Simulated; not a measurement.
# Ge: a two-dimensional strain map, part 2 of 2

This session takes Ge and sets out to strain the cell in the xy plane and along z independently.

DFT r2SCAN, scalar-relativistic, plane waves, PAW.

## (14) Point p = -0.025, q = -0.050

The input, input.yaml:

```yaml
crystal:
  lattice:
    - [-2.5091529665, 2.5091529665, 1.3386321017]
    - [2.5091529665, -2.5091529665, 1.3386321017]
    - [2.5091529665, 2.5091529665, -1.3386321017]
  atoms:
    - { symbol: Ge, position: [0.25, 0.75, 0.5] }
    - { symbol: Ge, position: [0.5, 0.5, 0.0] }
basis:
  ecutwfc: 500
kpoints:
  mp_grid: { grid: [24, 24, 24] }
hamiltonian:
  xc: r2scan
scf:
  occupations: { method: gaussian, width: 0.15 }
output:
  forces: true
  stress: true
  eigenvalues: true
```

Command:

```console
$ dft run input.yaml --threads 2 --pin off --max-ram 5120MiB --backend cpu --events-out ev --progress --plain --runs-dir out
```

Output, cut to the lines that bear on the results:

```text
Warning: RAYON_NUM_THREADS=2 ignored (pool sized by the plan → 2); use --threads N
[...]
Pseudopotentials: kind: paw
Pseudopotential: Ge, paw, valence charge 14, recommended cutoff 500 eV (meta_gga), Ge.paw
Functional definition: r2SCAN
[...]
Crystal: 2 atoms, lattice volume = 33.711 Å³
Basis set: ecut = 500 eV, 845 PW (Γ), exchange–correlation on 120×120×120 points (64 copies of the dense FFT grid, shifted against one another)
Bands: 18, of which v1, the nominal top of the filled ones, is band 14 counted from 1 (13 counted from 0)
Symmetry: 16 space group operations
Space group: I41/amd (ITA 141), of the structure as read, at distance tolerance 3.2e-5 Å
k-points: 1063 of 13824
[...]
SCF iter   1: F=—  HF=-8604.939189 eV  |F-HF|=—  |Δ(HF+E_count)|=         —  Δρ=7.59e-3  dr2=6.44e-3  dr2_τ=3.29e-3  ethr=1.77e-3  ⟨swp⟩=5.1  Hψ=79043  notcnv=0
[...]
SCF iter   6: F=-8604.980808 eV  HF=-8604.980808 eV  |F-HF|=1.60e-10  |Δ(HF+E_count)|=   5.71e-8  Δρ=1.05e-6  dr2=3.02e-10  dr2_τ=1.45e-11  ethr=7.76e-11  ⟨swp⟩=2.5  Hψ=63409  notcnv=0
[...]
SCF converged after 6 iterations
Free energy (F): -8604.980808 eV
[...]
E sigma→0 (E₀):  -8604.977216 eV
Entropy (-TS):   -0.007183 eV (-3.591 meV/atom)
Fermi energy:    12.619520 eV
[...]
--- Forces (eV/Å), atoms counted from 1 ---
  atom   1  Ge     0.00000000    -0.00000000     0.00000000
  atom   2  Ge     0.00000000     0.00000000     0.00000000
[...]
--- Stress (GPa, compression-positive) ---
        8.735851       0.000000      -0.000000
        0.000000       8.735851      -0.000000
        0.000000       0.000000      12.278119
  P = ⅓ Tr σ = 9.9166 GPa (99.166 kbar)
--- Band table (eV; the first three rows and the last of 1063) ---
  k-point 0: bands = ["-12.9445", "-12.8966", "-12.8595", "-12.8454", "-12.6863", "-12.6863", "-12.6798", "-12.6798", "-12.6028", "-12.5201", "-2.2182", "8.5909", "9.6742", "9.6742", "16.0497", "21.0937", "21.0937", "22.3094"]
[...]
```

Run time: 16 s. Hardware: 2 threads of Intel Xeon 6975P-C (Granite Rapids), shared host; peak memory 1 GiB.

## (15) Point p = -0.025, q = 0.000

input.yaml, as its differences from that of step 14:

```diff
@@ -2,5 +2,5 @@
   lattice:
-    - [-2.5091529665, 2.5091529665, 1.3386321017]
-    - [2.5091529665, -2.5091529665, 1.3386321017]
-    - [2.5091529665, 2.5091529665, -1.3386321017]
+    - [-2.5091529665, 2.5091529665, 1.4090864228]
+    - [2.5091529665, -2.5091529665, 1.4090864228]
+    - [2.5091529665, 2.5091529665, -1.4090864228]
   atoms:
```

Command:

```console
$ dft run input.yaml --threads 2 --pin off --max-ram 5120MiB --backend cpu --events-out ev --progress --plain --runs-dir out
```

Output, cut to the lines that bear on the results:

```text
Warning: RAYON_NUM_THREADS=2 ignored (pool sized by the plan → 2); use --threads N
[...]
Pseudopotentials: kind: paw
Pseudopotential: Ge, paw, valence charge 14, recommended cutoff 500 eV (meta_gga), Ge.paw
Functional definition: r2SCAN
[...]
Crystal: 2 atoms, lattice volume = 35.486 Å³
Basis set: ecut = 500 eV, 877 PW (Γ), exchange–correlation on 120×120×120 points (64 copies of the dense FFT grid, shifted against one another)
Bands: 18, of which v1, the nominal top of the filled ones, is band 14 counted from 1 (13 counted from 0)
Symmetry: 16 space group operations
Space group: I41/amd (ITA 141), of the structure as read, at distance tolerance 3.3e-5 Å
k-points: 1063 of 13824
[...]
SCF iter   1: F=—  HF=-8605.030419 eV  |F-HF|=—  |Δ(HF+E_count)|=         —  Δρ=7.09e-3  dr2=5.58e-3  dr2_τ=2.47e-3  ethr=1.77e-3  ⟨swp⟩=5.1  Hψ=79090  notcnv=0
[...]
SCF iter   6: F=-8605.064199 eV  HF=-8605.064199 eV  |F-HF|=2.47e-9  |Δ(HF+E_count)|=   1.02e-6  Δρ=8.19e-6  dr2=1.82e-8  dr2_τ=1.81e-10  ethr=3.57e-10  ⟨swp⟩=3.6  Hψ=78576  notcnv=0
[...]
SCF converged after 6 iterations
Free energy (F): -8605.064199 eV
[...]
E sigma→0 (E₀):  -8605.060406 eV
Entropy (-TS):   -0.007586 eV (-3.793 meV/atom)
Fermi energy:    11.770513 eV
[...]
--- Forces (eV/Å), atoms counted from 1 ---
  atom   1  Ge     0.00000000     0.00000000     0.00000000
  atom   2  Ge     0.00000000     0.00000000     0.00000000
[...]
--- Stress (GPa, compression-positive) ---
        5.043698       0.000000       0.000000
        0.000000       5.043698       0.000000
       -0.000000       0.000000       3.405021
  P = ⅓ Tr σ = 4.4975 GPa (44.975 kbar)
--- Band table (eV; the first three rows and the last of 1063) ---
  k-point 0: bands = ["-13.7346", "-13.6547", "-13.6402", "-13.6186", "-13.5138", "-13.5138", "-13.5047", "-13.5047", "-13.4122", "-13.3357", "-2.5715", "8.2588", "9.2536", "9.2536", "15.5492", "20.0565", "20.2604", "20.3662"]
[...]
```

Wall time 16 s (2 threads of Intel Xeon 6975P-C (Granite Rapids), shared host); peak memory 1.1 GiB.

## (16) p = -0.025, q = 0.050

input.yaml, as its differences from that of step 15:

```diff
@@ -2,5 +2,5 @@
   lattice:
-    - [-2.5091529665, 2.5091529665, 1.4090864228]
-    - [2.5091529665, -2.5091529665, 1.4090864228]
-    - [2.5091529665, 2.5091529665, -1.4090864228]
+    - [-2.5091529665, 2.5091529665, 1.4795407439]
+    - [2.5091529665, -2.5091529665, 1.4795407439]
+    - [2.5091529665, 2.5091529665, -1.4795407439]
   atoms:
```

Command:

```console
$ dft run input.yaml --threads 2 --pin off --max-ram 5120MiB --backend cpu --events-out ev --progress --plain --runs-dir out
```

Output, cut to the lines that bear on the results:

```text
[...]
SCF converged after 6 iterations
Free energy (F): -8605.072603 eV
[...]
E sigma→0 (E₀):  -8605.068562 eV
Entropy (-TS):   -0.008081 eV (-4.041 meV/atom)
Fermi energy:    10.989772 eV
[...]
--- Forces (eV/Å), atoms counted from 1 ---
  atom   1  Ge     0.00000000    -0.00000000     0.00000000
  atom   2  Ge     0.00000000     0.00000000     0.00000000
[...]
--- Stress (GPa, compression-positive) ---
        1.783423       0.000000       0.000000
        0.000000       1.783423       0.000000
        0.000000      -0.000000      -1.279631
  P = ⅓ Tr σ = 0.7624 GPa (7.624 kbar)
--- Band table (eV; the first three rows and the last of 1063) ---
  k-point 0: bands = ["-14.4605", "-14.3706", "-14.3663", "-14.3331", "-14.2709", "-14.2709", "-14.2589", "-14.2589", "-14.1559", "-14.0852", "-2.9092", "7.9069", "8.8459", "8.8459", "15.0940", "18.0623", "18.2170", "19.5043"]
[...]
```

Run time: 17 s. Hardware: 2 threads of Intel Xeon 6975P-C (Granite Rapids), shared host; peak memory 1.1 GiB.

## (17) All points together

Energy above the undisturbed cell in meV/atom; points alike by symmetry are filled in, and a dash was not computed:

```csv
p \ q,-0.050,-0.025,0.000,0.025,0.050
-0.050,121.0,83.8,59.5,44.1,35.9
-0.025,54.4,–,12.7,–,8.5
0.000,23.5,–,0.0,–,11.6
0.025,–,–,–,–,–
0.050,42.5,–,47.7,–,85.4
```

Pressure in GPa:

| p \ q | -0.050 | -0.025 | 0.000 | 0.025 | 0.050 |
| --- | --- | --- | --- | --- | --- |
| -0.050 | 16.9 | 13.3 | 10.4 | 8.0 | 5.9 |
| -0.025 | 9.9 | – | 4.5 | – | 0.8 |
| 0.000 | 4.6 | – | 0.0 | – | -3.1 |
| 0.025 | – | – | – | – | – |
| 0.050 | -2.5 | – | -5.9 | – | -8.1 |

## (18) Summary of results

What follows sums up all 2 parts.

| quantity | value |
| --- | --- |
| highest point | 121.0 meV/atom at (p, q) = (-0.050, -0.050) |
| lowest point away from the origin | 8.5 meV/atom at (-0.025, 0.050) |

What this shows: The undisturbed cell is the lowest computed point. At |p| = |q| = 0.050, points where p and q have the same sign cost 103.2 meV/atom on average, those of opposite sign 39.2: stretching in the plane is cheaper with a contraction along z.
